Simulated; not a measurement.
**GaLiH (quartet): PBE, r2SCAN, PBE0, B3LYP, r2SCAN0 over a scan of the angle Li2–Ga1–H3, cc-pVDZ**

How well do these functionals follow the top wave-function level for GaLiH (quartet) over a scan of the angle Li2–Ga1–H3?

Method: cc-pVDZ, all electrons in the functionals; program: unnamed code, Gaussian basis.

The runs, in order: PBE, r2SCAN, PBE0, B3LYP, r2SCAN0, at 69.0°; 88.5°; 105.1°; 123.6°; 142.5°; 158.0°; 180.0°.

26 further runs of the same task are left out: 14 for a known fault of the program, 8 that didn't finish, 4 set aside as unsound or not needed. Runs told in other sessions of the task aren't counted.

### 1 The geometry

The geometry derives from a PBE0/def2-TZVP stationary point (not a proven minimum). One angle is set to the value named; bond lengths are kept. No spin-orbit coupling is included. The filled d shell of Ga may be among the frozen orbitals whatever the setting's name suggests.

3 atoms, charge 0, spin multiplicity 4.

Atoms are counted from 1 here; the program's logs count them from 0.

Bond lengths: Ga1–Li2 2.347 Å, Ga1–H3 1.565 Å. Angles: Li2–Ga1–H3 180.0°.

No dispersion term is added. B3LYP takes the VWN-RPA correlation.

The geometry shown and the zero of energy belong to the point 180.0°. The yardstick, FCI, and other wave-function levels (R restricted, U unrestricted, valence and pair active spaces) come from earlier runs.

### 2 PBE, 69.0°

Input file in.yaml:

```yaml
crystal:
  periodic: [false, false, false]
  atoms:
    - {symbol: Ga, position_ang: [-0.189601, 0.000000, 0.107302]}
    - {symbol: Li, position_ang: [1.744788, 0.000000, -1.222167]}
    - {symbol: H, position_ang: [1.100239, 0.000000, 0.993784]}
basis:
  gaussian: {orbitals: cc-pVDZ}
magnetization: {spin_polarized: true, initial_magnetization: 3}
hamiltonian: {xc: {name: PBE}}
output: {orbitals: {seedname: orbitals}}
```

Command:

```console
$ dft run in.yaml --threads 1 --pin off --events-out ev --progress --plain --max-ram 2393MiB
```

What it wrote (excerpt; [...] marks lines left out):

```text
Functional definition: PBE
  name "PBE"
  cite "Perdew, Burke & Ernzerhof, Phys. Rev. Lett. 77, 3865 (1996) doi:10.1103/PhysRevLett.77.3865"
  parent pbe
[...]
561 factors; their error is unknown
[...]
mean field -52586.16913192 eV, -1932.5060714123 hartree, gradient 4.6e-5 eV, S^2 3.751445; 0 other end points of the search recorded, 0 dependent functions left out
reference -52586.16918098 eV, -1932.5060732155 hartree; 19, 16 occupied and 27, 30 virtual orbitals, 561 factors
Total energy: -52586.16918098 eV, -1932.5060732155 hartree
```

Run time: 1.2 s. Hardware: 1 thread of Intel Xeon at 2.60GHz, shared host.

From the report: ⟨S²⟩ of the determinant 3.751 (pure quartet: 3.75).

### 3 PBE, 88.5°

Input file in.yaml:

```yaml
crystal:
  periodic: [false, false, false]
  atoms:
    - {symbol: Ga, position_ang: [-0.164795, 0.000000, 0.132191]}
    - {symbol: Li, position_ang: [1.516509, 0.000000, -1.505662]}
    - {symbol: H, position_ang: [0.956290, 0.000000, 1.224303]}
basis:
  gaussian: {orbitals: cc-pVDZ}
magnetization: {spin_polarized: true, initial_magnetization: 3}
hamiltonian: {xc: {name: PBE}}
output: {orbitals: {seedname: orbitals}}
```

Same command.

What it wrote (excerpt; [...] marks lines left out):

```text
Functional definition: PBE
  name "PBE"
  cite "Perdew, Burke & Ernzerhof, Phys. Rev. Lett. 77, 3865 (1996) doi:10.1103/PhysRevLett.77.3865"
  parent pbe
[...]
561 factors; their error is unknown
[...]
mean field -52586.08721852 eV, -1932.5030611506 hartree, gradient 1.9e-5 eV, S^2 3.751625; 1 other end points of the search recorded, 0 dependent functions left out
reference -52586.08726791 eV, -1932.5030629657 hartree; 19, 16 occupied and 27, 30 virtual orbitals, 561 factors
Total energy: -52586.08726791 eV, -1932.5030629657 hartree
```

It took 1.2 s on 1 thread of Intel Xeon at 2.60GHz, shared host.

From the report: ⟨S²⟩ of the determinant 3.752 (pure quartet: 3.75).

### 4 PBE, 105.1°

Input file in.yaml:

```yaml
crystal:
  periodic: [false, false, false]
  atoms:
    - {symbol: Ga, position_ang: [-0.139894, 0.000000, 0.150396]}
    - {symbol: Li, position_ang: [1.287365, 0.000000, -1.713010]}
    - {symbol: H, position_ang: [0.811794, 0.000000, 1.392904]}
basis:
  gaussian: {orbitals: cc-pVDZ}
magnetization: {spin_polarized: true, initial_magnetization: 3}
hamiltonian: {xc: {name: PBE}}
output: {orbitals: {seedname: orbitals}}
```

Launched as before.

What it wrote (excerpt; [...] marks lines left out):

```text
Functional definition: PBE
  name "PBE"
  cite "Perdew, Burke & Ernzerhof, Phys. Rev. Lett. 77, 3865 (1996) doi:10.1103/PhysRevLett.77.3865"
  parent pbe
[...]
561 factors; their error is unknown
[...]
mean field -52586.01242756 eV, -1932.5003126335 hartree, gradient 3.0e-5 eV, S^2 3.751715; 2 other end points of the search recorded, 0 dependent functions left out
reference -52586.01247720 eV, -1932.5003144576 hartree; 19, 16 occupied and 27, 30 virtual orbitals, 561 factors
Total energy: -52586.01247720 eV, -1932.5003144576 hartree
```

Run time: 1.3 s. Hardware: 1 thread of Intel Xeon at 2.60GHz, shared host.

From the report: ⟨S²⟩ of the determinant 3.752 (pure quartet: 3.75).

### 5 PBE, 123.6°

Input file in.yaml:

```yaml
crystal:
  periodic: [false, false, false]
  atoms:
    - {symbol: Ga, position_ang: [-0.108716, 0.000000, 0.166957]}
    - {symbol: Li, position_ang: [1.000455, 0.000000, -1.901639]}
    - {symbol: H, position_ang: [0.630873, 0.000000, 1.546285]}
basis:
  gaussian: {orbitals: cc-pVDZ}
magnetization: {spin_polarized: true, initial_magnetization: 3}
hamiltonian: {xc: {name: PBE}}
output: {orbitals: {seedname: orbitals}}
```

Same command.

What it wrote (excerpt; [...] marks lines left out):

```text
Functional definition: PBE
  name "PBE"
  cite "Perdew, Burke & Ernzerhof, Phys. Rev. Lett. 77, 3865 (1996) doi:10.1103/PhysRevLett.77.3865"
  parent pbe
[...]
561 factors; their error is unknown
[...]
mean field -52585.92023584 eV, -1932.4969246501 hartree, gradient 1.7e-5 eV, S^2 3.751731; 6 other end points of the search recorded, 0 dependent functions left out
reference -52585.92028580 eV, -1932.4969264861 hartree; 19, 16 occupied and 27, 30 virtual orbitals, 561 factors
Total energy: -52585.92028580 eV, -1932.4969264861 hartree
```

Wall time 2.7 s (1 thread of Intel Xeon at 2.60GHz, shared host).

From the report: ⟨S²⟩ of the determinant 3.752 (pure quartet: 3.75).

### 6 PBE, 142.5°

Input file in.yaml:

```yaml
crystal:
  periodic: [false, false, false]
  atoms:
    - {symbol: Ga, position_ang: [-0.073951, 0.000000, 0.179389]}
    - {symbol: Li, position_ang: [0.680531, 0.000000, -2.043245]}
    - {symbol: H, position_ang: [0.429134, 0.000000, 1.661429]}
basis:
  gaussian: {orbitals: cc-pVDZ}
magnetization: {spin_polarized: true, initial_magnetization: 3}
hamiltonian: {xc: {name: PBE}}
output: {orbitals: {seedname: orbitals}}
```

The command is unchanged.

What it wrote (excerpt; [...] marks lines left out):

```text
Functional definition: PBE
  name "PBE"
  cite "Perdew, Burke & Ernzerhof, Phys. Rev. Lett. 77, 3865 (1996) doi:10.1103/PhysRevLett.77.3865"
  parent pbe
[...]
561 factors; their error is unknown
[...]
mean field -52585.82423776 eV, -1932.4933967856 hartree, gradient 4.3e-5 eV, S^2 3.751666; 6 other end points of the search recorded, 0 dependent functions left out
reference -52585.82428928 eV, -1932.4933986792 hartree; 19, 16 occupied and 27, 30 virtual orbitals, 561 factors
Total energy: -52585.82428928 eV, -1932.4933986792 hartree
```

Wall time 2.9 s (1 thread of Intel Xeon at 2.60GHz, shared host).

From the report: ⟨S²⟩ of the determinant 3.752 (pure quartet: 3.75).

### 7 PBE, 158.0°

Input file in.yaml:

```yaml
crystal:
  periodic: [false, false, false]
  atoms:
    - {symbol: Ga, position_ang: [-0.248834, 0.000000, 0.255910]}
    - {symbol: Li, position_ang: [0.199033, 0.000000, -2.048165]}
    - {symbol: H, position_ang: [0.049801, 0.000000, 1.792255]}
basis:
  gaussian: {orbitals: cc-pVDZ}
magnetization: {spin_polarized: true, initial_magnetization: 3}
hamiltonian: {xc: {name: PBE}}
output: {orbitals: {seedname: orbitals}}
```

Launched as before.

What it wrote (excerpt; [...] marks lines left out):

```text
Functional definition: PBE
  name "PBE"
  cite "Perdew, Burke & Ernzerhof, Phys. Rev. Lett. 77, 3865 (1996) doi:10.1103/PhysRevLett.77.3865"
  parent pbe
[...]
561 factors; their error is unknown
[...]
mean field -52585.75809639 eV, -1932.4909661353 hartree, gradient 4.6e-5 eV, S^2 3.751571; 8 other end points of the search recorded, 0 dependent functions left out
reference -52585.75814970 eV, -1932.4909680945 hartree; 19, 16 occupied and 27, 30 virtual orbitals, 561 factors
Total energy: -52585.75814970 eV, -1932.4909680945 hartree
```

Wall time 2.7 s (1 thread of Intel Xeon at 2.60GHz, shared host).

From the report: ⟨S²⟩ of the determinant 3.752 (pure quartet: 3.75).

### 8 PBE, 180.0°

Input file in.yaml:

```yaml
crystal:
  periodic: [false, false, false]
  atoms:
    - {symbol: Ga, position_ang: [0.000000, 0.000000, 0.260700]}
    - {symbol: Li, position_ang: [0.000000, 0.000000, -2.086500]}
    - {symbol: H, position_ang: [0.000000, 0.000000, 1.825800]}
basis:
  gaussian: {orbitals: cc-pVDZ}
magnetization: {spin_polarized: true, initial_magnetization: 3}
hamiltonian: {xc: {name: PBE}}
output: {orbitals: {seedname: orbitals}}
```

Same command.

What it wrote (excerpt; [...] marks lines left out):

```text
Functional definition: PBE
  name "PBE"
  cite "Perdew, Burke & Ernzerhof, Phys. Rev. Lett. 77, 3865 (1996) doi:10.1103/PhysRevLett.77.3865"
  parent pbe
[...]
561 factors; their error is unknown
[...]
mean field -52585.71618283 eV, -1932.4894258402 hartree, gradient 2.9e-5 eV, S^2 3.751477; 4 other end points of the search recorded, 0 dependent functions left out
reference -52585.71623716 eV, -1932.4894278370 hartree; 19, 16 occupied and 27, 30 virtual orbitals, 561 factors
Total energy: -52585.71623716 eV, -1932.4894278370 hartree
```

It took 2.3 s on 1 thread of Intel Xeon at 2.60GHz, shared host.

From the report: ⟨S²⟩ of the determinant 3.751 (pure quartet: 3.75).

### 9 r2SCAN, 69.0°

Input file in.yaml:

```yaml
crystal:
  periodic: [false, false, false]
  atoms:
    - {symbol: Ga, position_ang: [-0.189601, 0.000000, 0.107302]}
    - {symbol: Li, position_ang: [1.744788, 0.000000, -1.222167]}
    - {symbol: H, position_ang: [1.100239, 0.000000, 0.993784]}
basis:
  gaussian: {orbitals: cc-pVDZ}
magnetization: {spin_polarized: true, initial_magnetization: 3}
hamiltonian: {xc: {name: r2SCAN}}
output: {forces: true}
```

Launched as before.

What it wrote:

```text
Functional definition: r2SCAN
  name "r2SCAN"
  cite "Furness, Kaplan, Ning, Perdew & Sun, J. Phys. Chem. Lett. 11, 8208 (2020) doi:10.1021/acs.jpclett.0c02405"
  cite "Furness, Kaplan, Ning, Perdew & Sun, J. Phys. Chem. Lett. 11, 9248 (2020) doi:10.1021/acs.jpclett.0c03077"
  parent r2scan
  parameter k0 = 0.174
  parameter k1 = 0.065
  parameter a1 = 4.9479
  exchange = r2scan_x(k0 = k0, k1 = k1, a1 = a1)
  correlation = r2scan_c
561 factors; their error is unknown
mean field evaluation 1: about -52593.8909 eV, gradient 7.1e0 eV
mean field evaluation 2: about -52594.2434 eV, gradient 4.7e0 eV
mean field evaluation 4: about -52594.5257 eV, gradient 1.8e-1 eV
mean field evaluation 8: about -52594.5102 eV, gradient 3.4e-2 eV
mean field evaluation 16: about -52594.5102 eV, gradient 1.7e-5 eV
mean field -52594.51019937 eV, -1932.8125999874 hartree, gradient 1.7e-5 eV, S^2 3.753339; 0 other end points of the search recorded, 0 dependent functions left out
the calculation of the forces begins
reference -52594.51022767 eV, -1932.8126010273 hartree; 19, 16 occupied and 27, 30 virtual orbitals, 561 factors
Total energy: -52594.51022767 eV, -1932.8126010273 hartree
Atom 0 at    -0.189601     0.000000     0.107302 Å, force    -1.029389    -0.000000     0.131619 eV/Å
Atom 1 at     1.744788     0.000000    -1.222167 Å, force     0.555333     0.000000    -0.230064 eV/Å
Atom 2 at     1.100239     0.000000     0.993784 Å, force     0.474056    -0.000000     0.098446 eV/Å
Dipole moment:     0.800341     0.000000    -0.525463 e Å
```

It took 2.8 s on 1 thread of Intel Xeon at 2.60GHz, shared host.

From the report: ⟨S²⟩ of the determinant 3.753 (pure quartet: 3.75).

### 10 r2SCAN, 88.5°

Input file in.yaml:

```yaml
crystal:
  periodic: [false, false, false]
  atoms:
    - {symbol: Ga, position_ang: [-0.164795, 0.000000, 0.132191]}
    - {symbol: Li, position_ang: [1.516509, 0.000000, -1.505662]}
    - {symbol: H, position_ang: [0.956290, 0.000000, 1.224303]}
basis:
  gaussian: {orbitals: cc-pVDZ}
magnetization: {spin_polarized: true, initial_magnetization: 3}
hamiltonian: {xc: {name: r2SCAN}}
```

Same command.

What it wrote (excerpt; [...] marks lines left out):

```text
Functional definition: r2SCAN
  name "r2SCAN"
  cite "Furness, Kaplan, Ning, Perdew & Sun, J. Phys. Chem. Lett. 11, 8208 (2020) doi:10.1021/acs.jpclett.0c02405"
  cite "Furness, Kaplan, Ning, Perdew & Sun, J. Phys. Chem. Lett. 11, 9248 (2020) doi:10.1021/acs.jpclett.0c03077"
  parent r2scan
[...]
561 factors; their error is unknown
[...]
mean field -52594.40804546 eV, -1932.8088459006 hartree, gradient 2.5e-5 eV, S^2 3.753742; 0 other end points of the search recorded, 0 dependent functions left out
reference -52594.40807399 eV, -1932.8088469489 hartree; 19, 16 occupied and 27, 30 virtual orbitals, 561 factors
Total energy: -52594.40807399 eV, -1932.8088469489 hartree
```

Run time: 2.7 s. Hardware: 1 thread of Intel Xeon at 2.60GHz, shared host.

From the report: ⟨S²⟩ of the determinant 3.754 (pure quartet: 3.75).

### 11 r2SCAN, 105.1°

Input file in.yaml:

```yaml
crystal:
  periodic: [false, false, false]
  atoms:
    - {symbol: Ga, position_ang: [-0.139894, 0.000000, 0.150396]}
    - {symbol: Li, position_ang: [1.287365, 0.000000, -1.713010]}
    - {symbol: H, position_ang: [0.811794, 0.000000, 1.392904]}
basis:
  gaussian: {orbitals: cc-pVDZ}
magnetization: {spin_polarized: true, initial_magnetization: 3}
hamiltonian: {xc: {name: r2SCAN}}
```

Same command.

What it wrote (excerpt; [...] marks lines left out):

```text
Functional definition: r2SCAN
  name "r2SCAN"
  cite "Furness, Kaplan, Ning, Perdew & Sun, J. Phys. Chem. Lett. 11, 8208 (2020) doi:10.1021/acs.jpclett.0c02405"
  cite "Furness, Kaplan, Ning, Perdew & Sun, J. Phys. Chem. Lett. 11, 9248 (2020) doi:10.1021/acs.jpclett.0c03077"
  parent r2scan
[...]
561 factors; their error is unknown
[...]
mean field -52594.32776982 eV, -1932.8058958250 hartree, gradient 2.5e-5 eV, S^2 3.753969; 2 other end points of the search recorded, 0 dependent functions left out
reference -52594.32779834 eV, -1932.8058968732 hartree; 19, 16 occupied and 27, 30 virtual orbitals, 561 factors
Total energy: -52594.32779834 eV, -1932.8058968732 hartree
```

Wall time 2.9 s (1 thread of Intel Xeon at 2.60GHz, shared host).

From the report: ⟨S²⟩ of the determinant 3.754 (pure quartet: 3.75).

### 12 r2SCAN, 123.6°

Input file in.yaml:

```yaml
crystal:
  periodic: [false, false, false]
  atoms:
    - {symbol: Ga, position_ang: [-0.108716, 0.000000, 0.166957]}
    - {symbol: Li, position_ang: [1.000455, 0.000000, -1.901639]}
    - {symbol: H, position_ang: [0.630873, 0.000000, 1.546285]}
basis:
  gaussian: {orbitals: cc-pVDZ}
magnetization: {spin_polarized: true, initial_magnetization: 3}
hamiltonian: {xc: {name: r2SCAN}}
```

Launched as before.

What it wrote (excerpt; [...] marks lines left out):

```text
Functional definition: r2SCAN
  name "r2SCAN"
  cite "Furness, Kaplan, Ning, Perdew & Sun, J. Phys. Chem. Lett. 11, 8208 (2020) doi:10.1021/acs.jpclett.0c02405"
  cite "Furness, Kaplan, Ning, Perdew & Sun, J. Phys. Chem. Lett. 11, 9248 (2020) doi:10.1021/acs.jpclett.0c03077"
  parent r2scan
[...]
561 factors; their error is unknown
[...]
mean field -52594.23646074 eV, -1932.8025402783 hartree, gradient 2.0e-5 eV, S^2 3.753927; 0 other end points of the search recorded, 0 dependent functions left out
reference -52594.23648952 eV, -1932.8025413361 hartree; 19, 16 occupied and 27, 30 virtual orbitals, 561 factors
Total energy: -52594.23648952 eV, -1932.8025413361 hartree
```

Wall time 2.6 s (1 thread of Intel Xeon at 2.60GHz, shared host).

From the report: ⟨S²⟩ of the determinant 3.754 (pure quartet: 3.75).

### 13 r2SCAN, 142.5°

Input file in.yaml:

```yaml
crystal:
  periodic: [false, false, false]
  atoms:
    - {symbol: Ga, position_ang: [-0.073951, 0.000000, 0.179389]}
    - {symbol: Li, position_ang: [0.680531, 0.000000, -2.043245]}
    - {symbol: H, position_ang: [0.429134, 0.000000, 1.661429]}
basis:
  gaussian: {orbitals: cc-pVDZ}
magnetization: {spin_polarized: true, initial_magnetization: 3}
hamiltonian: {xc: {name: r2SCAN}}
output: {forces: true}
```

Same command.

What it wrote:

```text
Functional definition: r2SCAN
  name "r2SCAN"
  cite "Furness, Kaplan, Ning, Perdew & Sun, J. Phys. Chem. Lett. 11, 8208 (2020) doi:10.1021/acs.jpclett.0c02405"
  cite "Furness, Kaplan, Ning, Perdew & Sun, J. Phys. Chem. Lett. 11, 9248 (2020) doi:10.1021/acs.jpclett.0c03077"
  parent r2scan
  parameter k0 = 0.174
  parameter k1 = 0.065
  parameter a1 = 4.9479
  exchange = r2scan_x(k0 = k0, k1 = k1, a1 = a1)
  correlation = r2scan_c
561 factors; their error is unknown
mean field evaluation 1: about -52593.5581 eV, gradient 6.0e0 eV
mean field evaluation 2: about -52593.7327 eV, gradient 5.2e0 eV
mean field evaluation 4: about -52594.1574 eV, gradient 2.3e-1 eV
mean field evaluation 8: about -52594.1440 eV, gradient 1.7e-2 eV
mean field evaluation 16: about -52592.3625 eV, gradient 4.5e0 eV
mean field -52594.14398288 eV, -1932.7991417798 hartree, gradient 2.2e-5 eV, S^2 3.753611; 1 other end points of the search recorded, 0 dependent functions left out
the calculation of the forces begins
reference -52594.14401219 eV, -1932.7991428569 hartree; 19, 16 occupied and 27, 30 virtual orbitals, 561 factors
Total energy: -52594.14401219 eV, -1932.7991428569 hartree
Atom 0 at    -0.073951     0.000000     0.179389 Å, force    -0.439699     0.000000     0.395651 eV/Å
Atom 1 at     0.680531     0.000000    -2.043245 Å, force     0.257328     0.000000    -0.408196 eV/Å
Atom 2 at     0.429134     0.000000     1.661429 Å, force     0.182371     0.000000     0.012545 eV/Å
Dipole moment:     0.126622    -0.000000    -1.010993 e Å
```

Wall time 2.8 s (1 thread of Intel Xeon at 2.60GHz, shared host).

From the report: ⟨S²⟩ of the determinant 3.754 (pure quartet: 3.75).

### 14 r2SCAN, 158.0°

Input file in.yaml:

```yaml
crystal:
  periodic: [false, false, false]
  atoms:
    - {symbol: Ga, position_ang: [-0.248834, 0.000000, 0.255910]}
    - {symbol: Li, position_ang: [0.199033, 0.000000, -2.048165]}
    - {symbol: H, position_ang: [0.049801, 0.000000, 1.792255]}
basis:
  gaussian: {orbitals: cc-pVDZ}
magnetization: {spin_polarized: true, initial_magnetization: 3}
hamiltonian: {xc: {name: r2SCAN}}
output: {forces: true}
```

Same command.

What it wrote:

```text
Functional definition: r2SCAN
  name "r2SCAN"
  cite "Furness, Kaplan, Ning, Perdew & Sun, J. Phys. Chem. Lett. 11, 8208 (2020) doi:10.1021/acs.jpclett.0c02405"
  cite "Furness, Kaplan, Ning, Perdew & Sun, J. Phys. Chem. Lett. 11, 9248 (2020) doi:10.1021/acs.jpclett.0c03077"
  parent r2scan
  parameter k0 = 0.174
  parameter k1 = 0.065
  parameter a1 = 4.9479
  exchange = r2scan_x(k0 = k0, k1 = k1, a1 = a1)
  correlation = r2scan_c
561 factors; their error is unknown
mean field evaluation 1: about -52593.5083 eV, gradient 5.9e0 eV
mean field evaluation 2: about -52593.6788 eV, gradient 5.2e0 eV
mean field evaluation 4: about -52594.0952 eV, gradient 2.8e-1 eV
mean field evaluation 8: about -52594.0809 eV, gradient 1.5e-2 eV
mean field evaluation 16: about -52594.0809 eV, gradient 5.3e-5 eV
mean field -52594.08086644 eV, -1932.7968222933 hartree, gradient 5.3e-5 eV, S^2 3.753270; 2 other end points of the search recorded, 0 dependent functions left out
the calculation of the forces begins
reference -52594.08089648 eV, -1932.7968233972 hartree; 19, 16 occupied and 27, 30 virtual orbitals, 561 factors
Total energy: -52594.08089648 eV, -1932.7968233972 hartree
Atom 0 at    -0.248834     0.000000     0.255910 Å, force    -0.248527     0.000000     0.266229 eV/Å
Atom 1 at     0.199033     0.000000    -2.048165 Å, force     0.129182    -0.000000    -0.233130 eV/Å
Atom 2 at     0.049801     0.000000     1.792255 Å, force     0.119345    -0.000000    -0.033099 eV/Å
Dipole moment:     0.027785     0.000000    -1.025518 e Å
```

Run time: 2.9 s. Hardware: 1 thread of Intel Xeon at 2.60GHz, shared host.

From the report: ⟨S²⟩ of the determinant 3.753 (pure quartet: 3.75).

### 15 r2SCAN, 180.0°

Input file in.yaml:

```yaml
crystal:
  periodic: [false, false, false]
  atoms:
    - {symbol: Ga, position_ang: [0.000000, 0.000000, 0.260700]}
    - {symbol: Li, position_ang: [0.000000, 0.000000, -2.086500]}
    - {symbol: H, position_ang: [0.000000, 0.000000, 1.825800]}
basis:
  gaussian: {orbitals: cc-pVDZ}
magnetization: {spin_polarized: true, initial_magnetization: 3}
hamiltonian: {xc: {name: r2SCAN}}
```

The command is unchanged.

What it wrote (excerpt; [...] marks lines left out):

```text
Functional definition: r2SCAN
  name "r2SCAN"
  cite "Furness, Kaplan, Ning, Perdew & Sun, J. Phys. Chem. Lett. 11, 8208 (2020) doi:10.1021/acs.jpclett.0c02405"
  cite "Furness, Kaplan, Ning, Perdew & Sun, J. Phys. Chem. Lett. 11, 9248 (2020) doi:10.1021/acs.jpclett.0c03077"
  parent r2scan
[...]
561 factors; their error is unknown
[...]
mean field -52594.04103322 eV, -1932.7953584495 hartree, gradient 1.9e-5 eV, S^2 3.752998; 5 other end points of the search recorded, 0 dependent functions left out
reference -52594.04106424 eV, -1932.7953595893 hartree; 19, 16 occupied and 27, 30 virtual orbitals, 561 factors
Total energy: -52594.04106424 eV, -1932.7953595893 hartree
```

Run time: 4.9 s. Hardware: 1 thread of Intel Xeon at 2.60GHz, shared host.

From the report: ⟨S²⟩ of the determinant 3.753 (pure quartet: 3.75).

(Part 1 of 3 ends here.)
